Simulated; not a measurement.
# CH8AlNSi: a spread of methods and bases, part 2 of 2

Gaussian basis; the settings change from run to run. Earlier steps stand in the parts before.

### 9 wB97/6-31G*

Options: the search for lower states set to off.

The input, in.yaml:

```yaml
crystal:
  periodic: [false, false, false]
  atoms:
    - {symbol: C, position_ang: [-1.006882, 1.755473, 0.106565]}
    - {symbol: Al, position_ang: [-0.047350, 0.069835, 0.322865]}
    - {symbol: N, position_ang: [0.261268, -0.559169, 1.949526]}
    - {symbol: Si, position_ang: [0.794457, -1.292373, -1.538632]}
    - {symbol: H, position_ang: [-1.924466, 1.614577, -0.473628]}
    - {symbol: H, position_ang: [-1.283716, 2.202514, 1.065114]}
    - {symbol: H, position_ang: [-0.402064, 2.485781, -0.440422]}
    - {symbol: H, position_ang: [0.746844, -1.419511, 2.146193]}
    - {symbol: H, position_ang: [-0.017090, -0.114095, 2.809784]}
    - {symbol: H, position_ang: [1.783939, -0.547006, -2.372379]}
    - {symbol: H, position_ang: [-0.299520, -1.711577, -2.464465]}
    - {symbol: H, position_ang: [1.471481, -2.539651, -1.076522]}
basis:
  gaussian: {orbitals: "6-31G*"}
hamiltonian: {xc: {name: wB97}}
scf: {lower_state_search: off}
output: {forces: true}
```

Launch:

```console
$ dft run in.yaml --threads 4 --pin off --events-out ev --progress --plain --max-ram 10444MiB
```

What it wrote:

```text
Functional definition: wB97
  name "wB97"
  cite "Chai & Head-Gordon, J. Chem. Phys. 128, 084106 (2008) doi:10.1063/1.2834918"
  cite "Becke, J. Chem. Phys. 107, 8554 (1997) doi:10.1063/1.475007"
  parameter omega = 0.4/bohr
  parameter cx1 = 1.13116
  parameter cx2 = -2.74915
  parameter cx3 = 12.0900
  parameter cx4 = -5.71642
  parameter css1 = -2.55352
  parameter css2 = 11.8926
  parameter css3 = -26.9452
  parameter css4 = 17.0927
  parameter cos1 = 3.99051
  parameter cos2 = -17.0066
  parameter cos3 = 1.07292
  parameter cos4 = 8.88211
  # The coefficients of nought are those of the uniform gas.
  exchange = spin_sum(e_x_unif_sr(omega)*poly(b97_u_x, 1, cx1, cx2, cx3, cx4)) + exact_x_lr(omega)
  correlation = spin_sum(e_c_pw_same_spin*poly(b97_u_same, 1, css1, css2, css3, css4))
      + integral(e_c_pw_opposite_spin*poly(b97_u_opposite, 1, cos1, cos2, cos3, cos4))
these checks for a lower state are left out or cut short: stability, starts, cluster_reference, orbital_swaps, neighbouring_geometries, increment
1117 factors; their error is unknown
377 factors; integrals over basis functions are off by at most 1.2e-5 eV
mean field evaluation 1: about -17125.7450 eV, gradient 5.0e1 eV
mean field evaluation 2: about -17126.9896 eV, gradient 4.4e1 eV
mean field evaluation 4: about -17131.0379 eV, gradient 1.7e0 eV
mean field evaluation 8: about -17131.0497 eV, gradient 4.3e-2 eV
mean field evaluation 16: about -17130.9829 eV, gradient 1.8e-5 eV
mean field -17130.98286273 eV, -629.5520084082 hartree, gradient 4.3e-6 eV, S^2 0.000000; 0 other end points of the search recorded, 0 dependent functions left out
the calculation of the forces begins
reference -17130.98285085 eV, -629.5520079716 hartree; 24, 24 occupied and 60, 60 virtual orbitals, 1117 factors
Total energy: -17130.98285085 eV, -629.5520079716 hartree
Atom 0 at    -1.006882     1.755473     0.106565 Å, force     0.066907    -0.113494    -0.022935 eV/Å
Atom 1 at    -0.047350     0.069835     0.322865 Å, force     0.030933    -0.041162    -0.264067 eV/Å
Atom 2 at     0.261268    -0.559169     1.949526 Å, force     0.001130     0.000799     0.013653 eV/Å
Atom 3 at     0.794457    -1.292373    -1.538632 Å, force    -0.051868     0.086575     0.050351 eV/Å
Atom 4 at    -1.924466     1.614577    -0.473628 Å, force    -0.125013     0.014626    -0.058007 eV/Å
Atom 5 at    -1.283716     2.202514     1.065114 Å, force    -0.049789     0.082085     0.107280 eV/Å
Atom 6 at    -0.402064     2.485781    -0.440422 Å, force     0.052308     0.117171    -0.054450 eV/Å
Atom 7 at     0.746844    -1.419511     2.146193 Å, force     0.107912    -0.192055     0.067999 eV/Å
Atom 8 at    -0.017090    -0.114095     2.809784 Å, force    -0.058474     0.088911     0.190351 eV/Å
Atom 9 at     1.783939    -0.547006    -2.372379 Å, force     0.020821    -0.002072    -0.017462 eV/Å
Atom 10 at    -0.299520    -1.711577    -2.464465 Å, force    -0.007679    -0.018181    -0.018439 eV/Å
Atom 11 at     1.471481    -2.539651    -1.076522 Å, force     0.012814    -0.023202     0.005726 eV/Å
Dipole moment:    -0.070550     0.104236     0.355723 e Å
Checks for a lower state left out: stability, starts, cluster_reference, orbital_swaps, neighbouring_geometries, increment
```

Run time: 1.8 s. Hardware: 4 threads of Arm Neoverse V1, shared host.

Largest force 0.269 eV/Å, dipole 1.81 D.

### 10 wB97X/6-31++G**

Options: atoms shaken by 0.03 Å.

The input, in.yaml:

```yaml
crystal:
  periodic: [false, false, false]
  atoms:
    - {symbol: C, position_ang: [-0.980323, 1.771091, 0.083592]}
    - {symbol: Al, position_ang: [-0.010651, 0.094073, 0.334304]}
    - {symbol: N, position_ang: [0.262958, -0.522188, 1.988775]}
    - {symbol: Si, position_ang: [0.723061, -1.298832, -1.495999]}
    - {symbol: H, position_ang: [-1.913946, 1.575424, -0.511353]}
    - {symbol: H, position_ang: [-1.260212, 2.228418, 1.014890]}
    - {symbol: H, position_ang: [-0.372601, 2.475562, -0.456617]}
    - {symbol: H, position_ang: [0.779681, -1.397815, 2.148649]}
    - {symbol: H, position_ang: [0.004302, -0.122212, 2.788822]}
    - {symbol: H, position_ang: [1.823615, -0.480602, -2.386663]}
    - {symbol: H, position_ang: [-0.236697, -1.676693, -2.441054]}
    - {symbol: H, position_ang: [1.489412, -2.537493, -1.059524]}
basis:
  gaussian: {orbitals: "6-31++G**"}
hamiltonian: {xc: {name: wB97X}}
output: {forces: true}
```

The command is unchanged.

What it wrote:

```text
Functional definition: wB97X
  name "wB97X"
  cite "Chai & Head-Gordon, J. Chem. Phys. 128, 084106 (2008) doi:10.1063/1.2834918"
  cite "Becke, J. Chem. Phys. 107, 8554 (1997) doi:10.1063/1.475007"
  parameter omega = 0.3/bohr
  parameter cx = 0.157706
  parameter cx1 = 0.726479
  parameter cx2 = 1.04760
  parameter cx3 = -5.70635
  parameter cx4 = 13.2794
  parameter css1 = -4.33879
  parameter css2 = 18.2308
  parameter css3 = -31.7430
  parameter css4 = 17.2901
  parameter cos1 = 2.37031
  parameter cos2 = -11.3995
  parameter cos3 = 6.58405
  parameter cos4 = -3.78132
  # The coefficients of nought are those of the uniform gas.
  exchange = spin_sum(e_x_unif_sr(omega)*poly(b97_u_x, 1 - cx, cx1, cx2, cx3, cx4)) + cx*exact_x_sr(omega)
      + exact_x_lr(omega)
  correlation = spin_sum(e_c_pw_same_spin*poly(b97_u_same, 1, css1, css2, css3, css4))
      + integral(e_c_pw_opposite_spin*poly(b97_u_opposite, 1, cos1, cos2, cos3, cos4))
1175 factors; integrals over basis functions are off by at most 1.1e-3 eV
355 factors; integrals over basis functions are off by at most 2.1e-5 eV
mean field evaluation 1: about -17121.7042 eV, gradient 6.7e1 eV
mean field evaluation 2: about -17122.6224 eV, gradient 6.3e1 eV
mean field evaluation 4: about -17131.1526 eV, gradient 2.7e0 eV
mean field evaluation 8: about -17131.2590 eV, gradient 7.5e-2 eV
mean field evaluation 16: about -17131.2591 eV, gradient 5.7e-5 eV
mean field -17131.25905606 eV, -629.5621583259 hartree, gradient 5.7e-5 eV, S^2 0.000000; 0 other end points of the search recorded, 0 dependent functions left out
the calculation of the forces begins
reference -17131.25897762 eV, -629.5621554432 hartree; 24, 24 occupied and 108, 108 virtual orbitals, 1175 factors
Total energy: -17131.25897762 eV, -629.5621554432 hartree
Atom 0 at    -0.980323     1.771091     0.083592 Å, force    -0.720625    -0.962956    -0.602377 eV/Å
Atom 1 at    -0.010651     0.094073     0.334304 Å, force    -0.330389     0.116380     0.266694 eV/Å
Atom 2 at     0.262958    -0.522188     1.988775 Å, force     1.849692    -2.821671    -4.156970 eV/Å
Atom 3 at     0.723061    -1.298832    -1.495999 Å, force     3.255776     0.915554     0.070459 eV/Å
Atom 4 at    -1.913946     1.575424    -0.511353 Å, force     0.722271     0.276837     0.411935 eV/Å
Atom 5 at    -1.260212     2.228418     1.014890 Å, force    -0.258284     0.287880     0.621363 eV/Å
Atom 6 at    -0.372601     2.475562    -0.456617 Å, force     0.270310     0.513101    -0.481356 eV/Å
Atom 7 at     0.779681    -1.397815     2.148649 Å, force    -0.456796     0.719319     0.004640 eV/Å
Atom 8 at     0.004302    -0.122212     2.788822 Å, force    -1.285508     2.031735     4.154961 eV/Å
Atom 9 at     1.823615    -0.480602    -2.386663 Å, force    -1.220306    -0.837727     1.030529 eV/Å
Atom 10 at    -0.236697    -1.676693    -2.441054 Å, force    -1.477987    -0.583680    -1.226284 eV/Å
Atom 11 at     1.489412    -2.537493    -1.059524 Å, force    -0.348154     0.345229    -0.093597 eV/Å
Dipole moment:    -0.119047     0.077024     0.297851 e Å
```

Run time: 4.7 s. Hardware: 4 threads of Arm Neoverse V1, shared host.

Largest force 5.354 eV/Å, dipole 1.58 D.

### 11 All runs side by side

```
              level  charge  multiplicity  geometry  functions  energy (eV)   time
  r2SCAN/def2-TZVPP       0             1   relaxed        258   -17131.733  3.3 s
PBE0-DH/aug-pcseg-2       0             1   relaxed        376   -17124.160   58 s
    SVWN5/def2-SVPD       0             1   relaxed        152   -17043.065  1.8 s
     revPBE/cc-pVDZ       1             2    shaken        104   -17120.079  4.1 s
  revPBE0/6-31++G**       0             1   relaxed        132   -17128.752  1.4 s
  B3LYP5/cc-pVTZ-DK      -1             2    scaled        240   -17123.743  9.5 s
PBE-QIDH/def2-TZVPD       0             1   relaxed        232   -17119.809   14 s
        wB97/6-31G*       0             1   relaxed         84   -17130.983  1.8 s
    wB97X/6-31++G**       0             1    shaken        132   -17131.259  4.7 s
```

### 12 Summary of results

What follows sums up all 2 parts.

```
                                         quantity                      value
                                             runs                          9
                                         quickest   revPBE0/6-31++G**, 1.4 s
                                          slowest  PBE0-DH/aug-pcseg-2, 58 s
spread of total energies, same state and geometry                    88.7 eV
                  dipole, same state and geometry             1.54 to 1.81 D
```

PBE0-DH/aug-pcseg-2 took 40 times as long as revPBE0/6-31++G**. The jobs differ in tasks and options as well as level. The totals spread over 89 eV; they can't be compared across methods or bases. At the PBE0-D4/def2-TZVP geometry and in the same state, the sound runs without point charges leave forces up to 0.27 eV/Å (wB97/6-31G*), against 5.4 eV/Å where the atoms were moved.
